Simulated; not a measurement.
# MgO: a γ-surface, part 2 of 3

This session takes MgO and sets out to map the stacking-fault energy over a (1 1 1) plane.

DFT PBE, scalar-relativistic, plane waves, PAW. Earlier steps stand in the parts before.

### Step 5. p = 0.000, q = 0.333

The COD cell was measured well above room temperature, so it is larger than a cold one.

input.yaml

```yaml
crystal:
  lattice:
    - [2.13515, -2.13515, 0.0]
    - [2.13515, 0.0, -2.13515]
    - [9.2523166667, 8.5406, 7.8288833333]
  atoms:
    - { symbol: Mg, position: [0.6666666667, 0.6527777778, 0.0416666667] }
    - { symbol: Mg, position: [0.0, -0.2916666667, 0.875] }
    - { symbol: Mg, position: [0.3333333333, 0.2638888889, 0.2083333333] }
    - { symbol: Mg, position: [0.6666666667, 0.4861111111, 0.5416666667] }
    - { symbol: Mg, position: [0.0, -0.125, 0.375] }
    - { symbol: Mg, position: [0.3333333333, 0.0972222222, 0.7083333333] }
    - { symbol: O, position: [0.6666666667, 0.5694444444, 0.2916666667] }
    - { symbol: O, position: [0.0, -0.0416666667, 0.125] }
    - { symbol: O, position: [0.3333333333, 0.1805555556, 0.4583333333] }
    - { symbol: O, position: [0.6666666667, 0.4027777778, 0.7916666667] }
    - { symbol: O, position: [1.0, 0.7916666667, 0.625] }
    - { symbol: O, position: [0.3333333333, 0.0138888889, 0.9583333333] }
basis:
  ecutwfc: 420
kpoints:
  mp_grid: { grid: [9, 9, 2] }
hamiltonian:
  xc: pbe
scf:
  occupations: { method: gaussian, width: 0.05 }
output:
  forces: true
  stress: true
  eigenvalues: true
```

Started as:

```console
$ dft run input.yaml --threads 2 --pin off --max-ram 5120MiB --backend cpu --events-out ev --progress --plain --runs-dir out
```

What it wrote, shortened:

```text
Warning: RAYON_NUM_THREADS=2 ignored (pool sized by the plan → 2); use --threads N
[...]
Pseudopotentials: kind: paw
Pseudopotential: Mg, paw, valence charge 10, recommended cutoff 420 eV (normal), Mg.paw
Pseudopotential: O, paw, valence charge 6, recommended cutoff 420 eV (normal), O.paw
Functional definition: PBE
[...]
Crystal: 12 atoms, lattice volume = 116.806 Å³
[...]
  atom   5  Mg     0.03615011     0.03655339     0.03641969
  atom   6  Mg     0.03633767     0.03623306     0.03570519
  atom   7  O     -0.04364342    -0.03177756    -0.03291891
  atom   8  O     -0.16504235     0.34928930     0.20119139
[...]
--- Stress (GPa, compression-positive) ---
        1.901325      -0.520154       7.967701
       -0.520156       0.092854       3.181801
        7.967695       3.181805      14.313338
  P = ⅓ Tr σ = 5.4358 GPa (54.358 kbar)
--- Band table (eV; the first three rows and the last of 82) ---
[...]
```

Run time: 24 s. Hardware: 2 threads of Arm Neoverse V1, shared host; peak memory 0.62 GiB.

### Step 6. Variant: symmetry.detect false, mp_grid.shift [0.5, 0.5, 0.5], xc r2scan, ecutwfc left out

input.yaml, as its differences from that of step 5:

```diff
@@ -18,8 +18,7 @@
     - { symbol: O, position: [0.3333333333, 0.0138888889, 0.9583333333] }
-basis:
-  ecutwfc: 420
+  symmetry: { detect: false }
 kpoints:
-  mp_grid: { grid: [9, 9, 2] }
+  mp_grid: { grid: [9, 9, 2], shift: [0.5, 0.5, 0.5] }
 hamiltonian:
-  xc: pbe
+  xc: r2scan
 scf:
@@ -28,3 +27,3 @@
   forces: true
+  eigenvalues: true
   stress: true
-  eigenvalues: true
```

Started as:

```console
$ dft run input.yaml --threads 2 --pin off --max-ram 5120MiB --backend cpu --events-out ev --progress --plain --runs-dir out
```

What it wrote, shortened:

```text
Warning: RAYON_NUM_THREADS=2 ignored (pool sized by the plan → 2); use --threads N
[...]
[... 1 set-up line as earlier in the session ...]
Pseudopotential: Mg, paw, valence charge 10, recommended cutoff 500 eV (meta_gga), Mg.paw
Pseudopotential: O, paw, valence charge 6, recommended cutoff 500 eV (meta_gga), O.paw
Functional definition: r2SCAN
[...]
Crystal: 12 atoms, lattice volume = 116.806 Å³
[...]
  atom   5  Mg     0.03718241     0.03755541     0.03743781
  atom   6  Mg     0.03729322     0.03721584     0.03667034
  atom   7  O     -0.04484885    -0.03279791    -0.03401366
  atom   8  O     -0.17778571     0.35474203     0.21405633
[...]
--- Stress (GPa, compression-positive) ---
       -3.347256      -0.603528       7.915963
       -0.603544      -5.176413       3.348308
        7.915983       3.348329       9.051528
  P = ⅓ Tr σ = 0.1760 GPa (1.760 kbar)
--- Band table (eV; the first three rows and the last of 81) ---
[...]
```

It took 53 s on 2 threads of Arm Neoverse V1, shared host; peak memory 0.89 GiB.

```
    run     ending   energy change  pressure (GPa)  gap (eV)  force (eV/Å)  cycles  time
 step 5  converged               -             5.4      4.02          9.33       7  24 s
variant  converged  not comparable             0.2      5.16          9.39       8  53 s
```

Total energies don't compare across a change of functional; the pressure goes from 5.4 to 0.2 GPa, the gap on the mesh goes from 4.02 to 5.16 eV and the largest force goes from 9.33 to 9.39 eV/Å. The k-point mesh and cutoff changed too. Cost: 8 SCF cycles against 7, 53 s against 24 s.

### Step 7. Point p = 0.333, q = 0.333

input.yaml

```yaml
crystal:
  lattice:
    - [2.13515, -2.13515, 0.0]
    - [2.13515, 0.0, -2.13515]
    - [9.9640333333, 7.8288833333, 7.8288833333]
  atoms:
    - { symbol: Mg, position: [0.6527777778, 0.6527777778, 0.0416666667] }
    - { symbol: Mg, position: [-0.2916666667, -0.2916666667, 0.875] }
    - { symbol: Mg, position: [0.2638888889, 0.2638888889, 0.2083333333] }
    - { symbol: Mg, position: [0.4861111111, 0.4861111111, 0.5416666667] }
    - { symbol: Mg, position: [-0.125, -0.125, 0.375] }
    - { symbol: Mg, position: [0.0972222222, 0.0972222222, 0.7083333333] }
    - { symbol: O, position: [0.5694444444, 0.5694444444, 0.2916666667] }
    - { symbol: O, position: [-0.0416666667, -0.0416666667, 0.125] }
    - { symbol: O, position: [0.1805555556, 0.1805555556, 0.4583333333] }
    - { symbol: O, position: [0.4027777778, 0.4027777778, 0.7916666667] }
    - { symbol: O, position: [0.7916666667, 0.7916666667, 0.625] }
    - { symbol: O, position: [0.0138888889, 0.0138888889, 0.9583333333] }
basis:
  ecutwfc: 420
kpoints:
  mp_grid: { grid: [9, 9, 2] }
hamiltonian:
  xc: pbe
scf:
  occupations: { method: gaussian, width: 0.05 }
output:
  forces: true
  stress: true
  eigenvalues: true
```

Started as:

```console
$ dft run input.yaml --threads 2 --pin off --max-ram 5120MiB --backend cpu --events-out ev --progress --plain --runs-dir out
```

What it wrote, shortened:

```text
Warning: crystal.symmetry: narrowed to the stabiliser of the k-point mesh — unitary ops 6 → 2; excluded 4 operations that carry a point of the 9×9×2 mesh (shift [0, 0, 0]) off the mesh (the run samples exactly the mesh kpoints.mp_grid names, as under crystal.symmetry.detect: false, and [...]
Warning: RAYON_NUM_THREADS=2 ignored (pool sized by the plan → 2); use --threads N
[...]
[... 3 set-up lines as earlier in the session ...]
[...]
  atom   2  Mg    -0.71851237    -0.71851311    -0.71851311
  atom   3  Mg     0.11245450     0.11245467     0.11245467
  atom   4  Mg     0.00402167     0.00402155     0.00402155
  atom   5  Mg     0.00183000     0.00183038     0.00183038
  atom   6  Mg     0.00399935     0.00399915     0.00399915
  atom   7  O     -0.00220164    -0.00220162    -0.00220162
  atom   8  O      0.59993535     0.59994014     0.59994014
[...]
--- Stress (GPa, compression-positive) ---
       -0.133409       3.411915       3.411915
        3.411915      -0.133499       3.411644
        3.411915       3.411644      -0.133499
  P = ⅓ Tr σ = -0.1335 GPa (-1.335 kbar)
--- Band table (eV; the first three rows and the last of 50) ---
[...]
```

Wall time 15 s (2 threads of Arm Neoverse V1, shared host); peak memory 0.5 GiB.

### Step 8. Changed: ecutwfc 450 eV, mp_grid.grid [4, 4, 1]

input.yaml, as its differences from that of step 7:

```diff
@@ -19,5 +19,5 @@
 basis:
-  ecutwfc: 420
+  ecutwfc: "450 eV"
 kpoints:
-  mp_grid: { grid: [9, 9, 2] }
+  mp_grid: { grid: [4, 4, 1] }
 hamiltonian:
@@ -28,3 +28,3 @@
   forces: true
+  eigenvalues: true
   stress: true
-  eigenvalues: true
```

Started as:

```console
$ dft run input.yaml --threads 2 --pin off --max-ram 5120MiB --backend cpu --events-out ev --progress --plain --runs-dir out
```

What it wrote:

```text
Warning: crystal.symmetry: narrowed to the stabiliser of the k-point mesh — unitary ops 6 → 2; excluded 4 operations that carry a point of the 4×4×1 mesh (shift [0, 0, 0]) off the mesh (the run samples exactly the mesh kpoints.mp_grid names, as under crystal.symmetry.detect: false, and its converged state has the mesh's symmetry, not the crystal's; ε∞, the Born charges and the force constants of a linear response (`dielectric:` by the response, `phonons.method: dfpt`) are averaged over those of the crystal's operations that the state keeps within a tolerance, where `mesh_tensors`, `unaveraged_element` or `gamma_mean_max_change_ev_ang2` stands beside them; a row that `dielectric.field_direction` solves alone is averaged likewise, with nothing beside; a Γ-centred mesh of equal divisions is mapped onto itself by every operation and keeps the whole group, as does a half-shifted one under kpoints.further_shifts: images)
Warning: RAYON_NUM_THREADS=2 ignored (pool sized by the plan → 2); use --threads N
[... 9 set-up lines as earlier in the session ...]
Crystal: 12 atoms, lattice volume = 116.806 Å³
Basis set: ecut = 450 eV, 2529 PW (Γ), exchange–correlation on 48×48×216 points (8 copies of the dense FFT grid, shifted against one another)
Bands: 60, of which v1, the nominal top of the filled ones, is band 48 counted from 1 (47 counted from 0)
Symmetry: 2 space group operations
k-points: 7 of 16 (time reversal used)
[... 8 set-up lines as earlier in the session ...]
SCF iter   1: F=—  HF=-14963.875921 eV  |F-HF|=—  |Δ(HF+E_count)|=         —  Δρ=1.64e-3  dr2=8.42e-3  ethr=1.77e-3  ⟨swp⟩=6.1  Hψ=1730  notcnv=0  defer=7
preconditioner: auto → Resta (q_TF=auto, 2.641 Å⁻¹)  ε∞=3.4  [insulator: Δε(μ)=3.941 eV  Ē_g=15.399 eV  σ=0.050 eV  W_gap=1.00  n_scr=42 (ndim 8)  ℏωp=23.8 eV  f_vac=0.000  D(μ)=0.00/eV (n_scr^D=0)  ε∞_Penn≈3.4]
SCF iter   2: F=—  HF=-14963.874526 eV  |F-HF|=—  |Δ(HF+E_count)|=   1.40e-3  Δρ=7.65e-4  dr2=3.83e-3  ethr=8.77e-6  ⟨swp⟩=2.0  Hψ=548  notcnv=0  defer=19
SCF iter   3: F=—  HF=-14963.873752 eV  |F-HF|=—  |Δ(HF+E_count)|=   7.74e-4  Δρ=3.56e-4  dr2=4.81e-4  ethr=3.99e-6  ⟨swp⟩=2.0  Hψ=531  notcnv=0  defer=3
automatic band count: iteration 3 solves 57 bands in place of 60: the levels show a gap, and the empty bands left out lie too high to hold charge; the band table lists the bands solved (type scf.n_extra_bands for more)
SCF iter   4: F=—  HF=-14963.873598 eV  |F-HF|=—  |Δ(HF+E_count)|=   1.54e-4  Δρ=1.24e-4  dr2=2.91e-5  ethr=5.01e-7  ⟨swp⟩=2.0  Hψ=496  notcnv=0  defer=3
SCF iter   5: F=—  HF=-14963.873788 eV  |F-HF|=—  |Δ(HF+E_count)|=   1.90e-4  Δρ=2.83e-5  dr2=1.14e-6  ethr=3.03e-8  ⟨swp⟩=2.0  Hψ=536  notcnv=0  defer=15
SCF iter   6: F=—  HF=-14963.873787 eV  |F-HF|=—  |Δ(HF+E_count)|=   1.08e-7  Δρ=1.09e-5  dr2=1.52e-7  ethr=1.18e-9  ⟨swp⟩=2.0  Hψ=679  notcnv=0  defer=15
SCF iter   7: F=-14963.873787 eV  HF=-14963.873787 eV  |F-HF|=8.05e-9  |Δ(HF+E_count)|=   3.52e-8  Δρ=2.79e-6  dr2=1.21e-8  ethr=1.04e-10  ⟨swp⟩=8.6  Hψ=1543  notcnv=0
SCF 1 converged in 7 iterations: F = -14963.873787 eV  dr2 = 1.21e-8
SCF converged after 7 iterations
Free energy (F): -14963.873787 eV
Harris-Foulkes:  -14963.873787 eV  (|F-HF|=8.05e-9)
Internal energy: -14963.873787 eV  (E = F + TS)
E sigma→0 (E₀):  -14963.873787 eV
Fermi energy:    9.832545 eV
--- Per-component energies (eV) ---
  E_band       = -1805.769994
  E_kinetic    = 1528.417174
  E_local      = -9798.100131  (includes V_loc(G=0)·N_el)
  E_nonlocal   = 857.291298
  E_hartree    = 3395.305412
  E_xc         = -629.556114
  E_vxc        = -806.623073  (∫ρ·V_xc dr)
  E_paw        = -2701.119561  (= ΣΔE_a)
  E_vpaw       = -377.377975  (= ΣTr[D̂ρ^β])
  E_aug_tail   = 0.012080  (compensation charges beyond the density's cutoff)
  E_ewald      = -7616.123944
  E_smearing   = -0.000000  (= −TS)
  E_closure    = -0.000000  (closes the sum)
  Σ components = -14963.873787   (vs F -14963.873787, Δ=0.00e0)
--- Forces (eV/Å), atoms counted from 1 ---
  atom   1  Mg     0.61684374     0.61683129     0.61683129
  atom   2  Mg    -0.71801379    -0.71799217    -0.71799217
  atom   3  Mg     0.11237574     0.11235590     0.11235590
  atom   4  Mg     0.00406755     0.00406393     0.00406393
  atom   5  Mg     0.00168343     0.00165042     0.00165042
  atom   6  Mg     0.00417654     0.00421687     0.00421687
  atom   7  O     -0.00239360    -0.00191803    -0.00191803
  atom   8  O      0.60236984     0.60218102     0.60218102
  atom   9  O     -0.00359033    -0.00408805    -0.00408805
  atom  10  O     -0.00170122    -0.00221053    -0.00221053
  atom  11  O     -0.00448728    -0.00397197    -0.00397197
  atom  12  O     -0.61132785    -0.61111478    -0.61111478
  max |Σ_I F_I| component: 3.90e-6 eV/Å
--- Stress (GPa, compression-positive) ---
       -0.107512       3.340158       3.340158
        3.340158      -0.108311       3.338535
        3.340158       3.338535      -0.108311
  P = ⅓ Tr σ = -0.1080 GPa (-1.080 kbar)
--- Band table (eV; the first three rows and the last of 7) ---
  k-point 0: bands = ["-65.2264", "-64.8810", "-64.7926", "-64.7394", "-64.7313", "-64.7226", "-32.0185", "-31.9531", "-31.9531", "-31.6722", "-31.5976", "-31.5976", "-31.5676", "-31.5237", "-31.5237", "-31.5209", "-31.4941", "-31.4724", "-31.4724", "-31.4692", "-31.4642", "-31.4642", "-31.4555", "-31.4555", "-9.4327", "-9.1402", "-9.0674", "-8.4882", "-8.4759", "-8.1243", "3.1768", "4.0565", "4.2299", "6.1985", "6.4107", "6.9953", "6.9953", "7.1460", "7.1460", "7.3593", "7.3593", "7.3678", "7.3678", "7.6239", "7.6239", "7.6702", "7.6702", "7.8731", "11.7920", "13.0606", "13.4525", "14.8477", "15.0743", "15.4738", "19.1327", "19.7808", "19.9104"]
  k-point 1: bands = ["-65.2241", "-64.8787", "-64.7902", "-64.7369", "-64.7289", "-64.7204", "-32.0127", "-31.9799", "-31.9592", "-31.6669", "-31.6246", "-31.6038", "-31.5610", "-31.5512", "-31.5299", "-31.5135", "-31.5017", "-31.4949", "-31.4852", "-31.4793", "-31.4789", "-31.4703", "-31.4683", "-31.4608", "-8.9628", "-8.7085", "-8.6117", "-8.2444", "-8.1631", "-7.9516", "3.8967", "4.2115", "4.4399", "4.6856", "5.1315", "5.3043", "5.5983", "5.8498", "6.1997", "6.6411", "6.8323", "6.8694", "6.9012", "7.1494", "7.1662", "7.2286", "7.3790", "7.6724", "14.1048", "14.6971", "15.3346", "16.3072", "16.8173", "17.4306", "17.9131", "18.5731", "19.1912"]
  k-point 2: bands = ["-65.2217", "-64.8764", "-64.7879", "-64.7344", "-64.7266", "-64.7183", "-32.0069", "-32.0064", "-31.9653", "-31.6617", "-31.6512", "-31.6099", "-31.5786", "-31.5554", "-31.5362", "-31.5286", "-31.5202", "-31.5116", "-31.4917", "-31.4861", "-31.4834", "-31.4764", "-31.4715", "-31.4662", "-8.4282", "-8.0961", "-8.0575", "-7.9797", "-7.9344", "-7.8207", "3.1441", "3.5441", "3.6213", "3.8925", "4.0692", "4.3003", "5.1756", "5.9621", "6.2352", "6.3334", "6.4321", "6.4700", "6.6995", "6.7071", "6.7125", "6.9963", "7.0575", "7.5449", "14.5984", "15.7070", "16.4021", "16.9584", "17.0498", "17.2372", "17.6788", "17.8343", "18.0940"]
  k-point 6: bands = ["-65.2217", "-64.8764", "-64.7879", "-64.7344", "-64.7266", "-64.7183", "-32.0069", "-32.0064", "-31.9653", "-31.6617", "-31.6512", "-31.6099", "-31.5786", "-31.5554", "-31.5362", "-31.5287", "-31.5202", "-31.5116", "-31.4917", "-31.4861", "-31.4834", "-31.4764", "-31.4715", "-31.4662", "-8.4282", "-8.1005", "-8.0441", "-7.9972", "-7.9248", "-7.8219", "3.1791", "3.3754", "3.8693", "3.9259", "3.9702", "4.2112", "5.2571", "6.0594", "6.0921", "6.2883", "6.3258", "6.5313", "6.5663", "6.8623", "6.8962", "6.9065", "7.0844", "7.4958", "14.6123", "15.6900", "16.3803", "16.9958", "17.0751", "17.3304", "17.4690", "17.7423", "18.3462"]
```

Run time: 2.2 s. Hardware: 2 threads of Arm Neoverse V1, shared host; peak memory 0.34 GiB.

```
    run     ending  energy change  pressure (GPa)  gap (eV)  force (eV/Å)  cycles   time
 step 7  converged              0            -0.1      3.92          1.24       7   15 s
variant  converged  +1.3 meV/atom            -0.1      3.92          1.24       7  2.2 s
```

Changing the cutoff and k-point mesh moves the energy by +1.3 meV/atom. More than one kind of setting changed, and this run alone doesn't tell their shares apart. Cost: 2.2 s against 15 s.

### Step 9. At p = 0.667, q = 0.667

input.yaml

```yaml
crystal:
  lattice:
    - [2.13515, -2.13515, 0.0]
    - [2.13515, 0.0, -2.13515]
    - [11.3874666667, 7.1171666667, 7.1171666667]
  atoms:
    - { symbol: Mg, position: [0.6388888889, 0.6388888889, 0.0416666667] }
    - { symbol: Mg, position: [-0.5833333333, -0.5833333333, 0.875] }
    - { symbol: Mg, position: [0.1944444444, 0.1944444444, 0.2083333333] }
    - { symbol: Mg, position: [0.3055555556, 0.3055555556, 0.5416666667] }
    - { symbol: Mg, position: [-0.25, -0.25, 0.375] }
    - { symbol: Mg, position: [-0.1388888889, -0.1388888889, 0.7083333333] }
    - { symbol: O, position: [0.4722222222, 0.4722222222, 0.2916666667] }
    - { symbol: O, position: [-0.0833333333, -0.0833333333, 0.125] }
    - { symbol: O, position: [0.0277777778, 0.0277777778, 0.4583333333] }
    - { symbol: O, position: [0.1388888889, 0.1388888889, 0.7916666667] }
    - { symbol: O, position: [0.5833333333, 0.5833333333, 0.625] }
    - { symbol: O, position: [-0.3055555556, -0.3055555556, 0.9583333333] }
basis:
  ecutwfc: 420
kpoints:
  mp_grid: { grid: [9, 9, 2] }
hamiltonian:
  xc: pbe
scf:
  occupations: { method: gaussian, width: 0.05 }
output:
  forces: true
  stress: true
  eigenvalues: true
```

Started as:

```console
$ dft run input.yaml --threads 2 --pin off --max-ram 5120MiB --backend cpu --events-out ev --progress --plain --runs-dir out
```

What it wrote, shortened:

```text
Warning: crystal.symmetry: narrowed to the stabiliser of the k-point mesh — unitary ops 6 → 2; excluded 4 operations that carry a point of the 9×9×2 mesh (shift [0, 0, 0]) off the mesh (the run samples exactly the mesh kpoints.mp_grid names, as under crystal.symmetry.detect: false, and [...]
Warning: RAYON_NUM_THREADS=2 ignored (pool sized by the plan → 2); use --threads N
[...]
[... 3 set-up lines as earlier in the session ...]
[...]
  atom   2  Mg     0.01477526     0.01477525     0.01477525
  atom   3  Mg     0.15355800     0.15355675     0.15355675
  atom   4  Mg     0.16091138     0.16091106     0.16091106
  atom   5  Mg     0.16064874     0.16064840     0.16064840
  atom   6  Mg     0.16676720     0.16676693     0.16676693
  atom   7  O     -0.15975309    -0.15975526    -0.15975526
  atom   8  O     -0.21982765    -0.21982191    -0.21982191
[...]
--- Stress (GPa, compression-positive) ---
       27.464663      27.328362      27.328362
       27.328362      27.465064      27.328442
       27.328362      27.328442      27.465064
  P = ⅓ Tr σ = 27.4649 GPa (274.649 kbar)
--- Band table (eV; the first three rows and the last of 50) ---
[...]
```

It took 18 s on 2 threads of Arm Neoverse V1, shared host; peak memory 0.5 GiB.

### Step 10. Changing settings: ecutrho_ratio 4, occupations.method tetrahedron, width left out

input.yaml, as its differences from that of step 9:

```diff
@@ -20,2 +20,3 @@
   ecutwfc: 420
+  ecutrho_ratio: 4
 kpoints:
@@ -25,6 +26,6 @@
 scf:
-  occupations: { method: gaussian, width: 0.05 }
+  occupations: { method: tetrahedron }
 output:
   forces: true
+  eigenvalues: true
   stress: true
-  eigenvalues: true
```

Started as:

```console
$ dft run input.yaml --threads 2 --pin off --max-ram 5120MiB --backend cpu --events-out ev --progress --plain --runs-dir out
```

What it wrote, shortened:

```text
Warning: output.forces, output.stress, relax.cell or npt_langevin: where a Kohn–Sham band that disperses or a degenerate level is filled in part under the method tetrahedron, the forces or the stress that this run publishes need not agree with its energy (scf.occupations.method in the [...]
Warning: crystal.symmetry: narrowed to the stabiliser of the k-point mesh — unitary ops 6 → 2; excluded 4 operations that carry a point of the 9×9×2 mesh (shift [0, 0, 0]) off the mesh (the run samples exactly the mesh kpoints.mp_grid names, as under crystal.symmetry.detect: false, and [...]
Warning: RAYON_NUM_THREADS=2 ignored (pool sized by the plan → 2); use --threads N
[...]
[... 1 set-up line as earlier in the session ...]
[...]
E sigma→0 (E₀):  -14954.013569 eV
Fermi energy:    8.063076 eV
[...]
--- Forces (eV/Å), atoms counted from 1 ---
  atom   1  Mg    28.80714743    28.80713166    28.80713166
  atom   2  Mg     0.01477481     0.01477482     0.01477482
  atom   3  Mg     0.15358503     0.15358404     0.15358404
  atom   4  Mg     0.16091283     0.16091250     0.16091250
  atom   5  Mg     0.16063481     0.16063448     0.16063448
  atom   6  Mg     0.16675993     0.16675958     0.16675958
  atom   7  O     -0.15978866    -0.15979090    -0.15979090
  atom   8  O     -0.21981580    -0.21981016    -0.21981016
[...]
--- Stress (GPa, compression-positive) ---
       27.464921      27.328569      27.328569
       27.328569      27.465321      27.328649
       27.328569      27.328649      27.465321
  P = ⅓ Tr σ = 27.4652 GPa (274.652 kbar)
--- Band table (eV; the first three rows and the last of 50) ---
[...]
```

It took 19 s on 2 threads of Arm Neoverse V1, shared host; peak memory 0.49 GiB.

```
    run     ending       energy change  pressure (GPa)  gap (eV)  force (eV/Å)  cycles  time
 step 9  converged                   0            27.5      3.27         49.90       9  18 s
variant  converged  0.0 meV/atom (σ→0)            27.5      3.27         49.90       9  19 s
```

The changed input (smearing) leaves the energy the same to the digits printed.

(Continued in part 3 of 3.)
